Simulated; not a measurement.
Program: an electronic-structure code.

input.yaml

```yaml
accuracy: low
crystal:
  lattice:
    - [7.081752, 0.0, 0.0]
    - [0.0, 7.081752, 0.0]
    - [0.0, 0.0, 7.081752]
  atoms:
    - { symbol: Si, position: [0.97697831, 0.52222459, 0.47389429] }
    - { symbol: Si, position: [0.52213028, 0.47402097, 0.97686157] }
    - { symbol: Si, position: [0.47401894, 0.97699078, 0.52209103] }
    - { symbol: Si, position: [0.02033196, 0.02041464, 0.02028537] }
    - { symbol: Si, position: [0.7117031, 0.78574577, 0.21351763] }
    - { symbol: Si, position: [0.7857312, 0.21367698, 0.71163165] }
    - { symbol: Si, position: [0.21361242, 0.71177892, 0.78564448] }
    - { symbol: Si, position: [0.28324586, 0.28327573, 0.28317671] }
    - { symbol: O, position: [0.86188385, 0.33134262, 0.5296564] }
    - { symbol: O, position: [0.35394539, 0.16502233, 0.46696527] }
    - { symbol: O, position: [0.13560345, 0.8290201, 0.96681162] }
    - { symbol: O, position: [0.16503047, 0.4670973, 0.3538505] }
    - { symbol: O, position: [0.96690519, 0.13571639, 0.82889606] }
    - { symbol: O, position: [0.4670284, 0.35392694, 0.16488952] }
    - { symbol: O, position: [0.33122307, 0.52976304, 0.86179069] }
    - { symbol: O, position: [0.52973149, 0.86186957, 0.33120827] }
    - { symbol: O, position: [0.15156514, 0.15164447, 0.15158095] }
    - { symbol: O, position: [0.3457427, 0.84522549, 0.65607314] }
    - { symbol: O, position: [0.65607319, 0.34573562, 0.8450641] }
    - { symbol: O, position: [0.84520371, 0.65613305, 0.34554822] }
    - { symbol: O, position: [0.63639192, 0.66466852, 0.033947] }
    - { symbol: O, position: [0.03404367, 0.63654443, 0.66451374] }
    - { symbol: O, position: [0.66468282, 0.03408419, 0.63632439] }
    - { symbol: O, position: [0.82891305, 0.96693683, 0.13551589] }
    - { symbol: H, position: [0.51738336, 0.51746773, 0.51715359], spin: 1.0 }
magnetization:
  spin_polarized: true
basis:
  ecutwfc: 420.0
kpoints:
  mp_grid: { grid: [1, 1, 1] }
hamiltonian:
  xc: pbe
  pseudopotentials: { kind: paw, paw: { folder: soft_1 } }
scf:
  occupations: { method: fermi_dirac, width: 0.02 }
  lower_state_search: "off"
  max_iter: 51
md:
  timestep: -0.5
  n_steps: 25
  ensemble: nvt_langevin
  temperature: 2100.0
  initial_velocities: maxwell_boltzmann
  seed: 784473
  friction: 1.0
```

Command:

```bash
$ dft run input.yaml --threads 1 --pin off --max-ram 3072MiB --backend cpu --events-out ev --progress --plain --runs-dir out
```

Task: What happens when this is run?

Result: The input was rejected before any iteration.

```
Error: invalid value for `md.timestep`: must be finite and > 0; got -0.5 fs
```

Cost: the PBE dynamics run behind this (25 atoms in its input) lasted 0.02 s of wall time on one thread of Arm Neoverse V2. The host was shared, so the time is rough. The program was a development build.
